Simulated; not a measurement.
# K3BAs2: one candidate structure, part 2 of 2

Aim: relax K3BAs2 from this start, structure listed in a database for this formula (C2/c, No. 15), and see where it ends.

DFT PBE, scalar-relativistic, plane waves, PAW. Earlier steps stand in the parts before.

## Step 4: Changed: occupations.method tetrahedron, width left out

Contents of input.yaml:

```yaml
crystal:
  lattice:
    - [4.9021208685, -4.583556902, 0.0011846536]
    - [4.9021208685, 4.583556902, 0.0011846536]
    - [-3.2499065381, 0.0, 8.5453082676]
  atoms:
    - { symbol: K, position: [0.1450692372, 0.2509814458, 0.9799229492] }
    - { symbol: K, position: [0.2509814458, 0.1450692372, 0.4799229492] }
    - { symbol: K, position: [0.3563169273, 0.6436830727, 0.75] }
    - { symbol: K, position: [0.6436830727, 0.3563169273, 0.25] }
    - { symbol: K, position: [0.7490185542, 0.8549307628, 0.5200770508] }
    - { symbol: K, position: [0.8549307628, 0.7490185542, 0.0200770508] }
    - { symbol: B, position: [0.2836168468, 0.7163831532, 0.25] }
    - { symbol: B, position: [0.7163831532, 0.2836168468, 0.75] }
    - { symbol: As, position: [0.1425762886, 0.5864278908, 0.3534500453] }
    - { symbol: As, position: [0.4135721092, 0.8574237114, 0.1465499547] }
    - { symbol: As, position: [0.5864278908, 0.1425762886, 0.8534500453] }
    - { symbol: As, position: [0.8574237114, 0.4135721092, 0.6465499547] }
basis:
  ecutwfc: 420
kpoints:
  mp_grid: { grid: [4, 4, 4] }
hamiltonian:
  xc: pbe
scf:
  occupations: { method: tetrahedron }
output:
  forces: true
  eigenvalues: true
  stress: true
```

The run is started by

```
$ dft run input.yaml --threads 1 --pin off --max-ram 2560MiB --backend cpu --events-out ev --progress --plain --runs-dir out
```

Output, cut to the lines that bear on the results:

```text
Warning: output.forces, output.stress, relax.cell or npt_langevin: where a Kohn–Sham band that disperses or a degenerate level is filled in part under the method tetrahedron, the forces or the stress that this run publishes need not agree with its energy (scf.occupations.method in the [...]
Warning: RAYON_NUM_THREADS=1 ignored (pool sized by the plan → 1); use --threads N
band count auto-derived: 73 (N_el = 120.0; filled up to band 60; 72 by the electrons, moments and atoms)
[...]
Pseudopotentials: kind: paw
Pseudopotential: K, paw, valence charge 9, recommended cutoff 420 eV (normal), K.paw
Pseudopotential: B, paw, valence charge 3, recommended cutoff 420 eV (normal), B.paw
Pseudopotential: As, paw, valence charge 15, recommended cutoff 420 eV (normal), As.paw
Functional definition: PBE
[...]
Crystal: 12 atoms, lattice volume = 384.047 Å³
Basis set: ecut = 420 eV, 7523 PW (Γ), exchange–correlation on 90×90×128 points (8 copies of the dense FFT grid, shifted against one another)
[...]
SCF converged after 7 iterations
Stability not checked: this state was not tested for a lower state beside it, because cold or Methfessel-Paxton smearing, or corrected tetrahedra, fill the levels in a way that the test cannot read (fill_not_monotonic; see scf.lower_state_search)
Free energy (F): -28967.354406 eV
[...]
E sigma→0 (E₀):  -28967.354406 eV
Fermi energy:    4.253263 eV
[...]
--- Forces (eV/Å), atoms counted from 1 ---
  atom   1  K      0.00062798     0.00031590     0.00094150
  atom   2  K      0.00062798    -0.00031590     0.00094150
  atom   3  K     -0.00000000    -0.00080152     0.00000000
  atom   4  K      0.00000000     0.00080152    -0.00000000
  atom   5  K     -0.00062798     0.00031590    -0.00094150
  atom   6  K     -0.00062798    -0.00031590    -0.00094150
  atom   7  B      0.00000000    -0.00047179    -0.00000000
  atom   8  B     -0.00000000     0.00047179     0.00000000
[...]
--- Stress (GPa, compression-positive) ---
       -0.001303       0.000000      -0.005809
        0.000000      -0.007826      -0.000000
       -0.005809      -0.000000       0.000242
  P = ⅓ Tr σ = -0.0030 GPa (-0.030 kbar)
--- Band table (eV; the first three rows and the last of 24) ---
[...]
```

It took 37 s on 1 thread of Arm Neoverse V2, shared host; peak memory 0.79 GiB.

| run | ending | energy change | pressure (GPa) | gap (eV) | force (eV/Å) | cycles | time |
| --- | --- | --- | --- | --- | --- | --- | --- |
| step 3 | converged | 0 | 0.0 | 1.31 | 0.00 | - | 2.8 min |
| variant | converged | 0.0 meV/atom (σ→0) | 0.0 | 1.31 | 0.00 | 7 | 37 s |

The changed input (smearing) leaves the energy the same to the digits printed.

## Step 5: Results

What follows sums up all 2 parts. Changes of volume or cell count from the first structure of part 1.

Formation energies count from the elements, computed with the same settings in runs not shown here.

```
                          quantity                                                                       value
               cell (conventional)  a = 9.804 Å, b = 9.167 Å, c = 9.142 Å, α = 90.00°, β = 110.81°, γ = 90.00°
                       space group                                                               C2/c (No. 15)
                            volume                                                               32.00 Å³/atom
                   gap on the mesh                                                                     1.31 eV
formation energy from the elements                                                              -0.356 eV/atom
```

What this shows: The space group stayed C2/c, and from the first guess the volume went from 32.11 to 32.00 Å³/atom. With -0.36 eV/atom it lies under the elements, which doesn't yet make it stable against other compounds of them.

These are semilocal Kohn-Sham gaps, which aren't the measured quantity. Such gaps usually fall short of the measured ones.
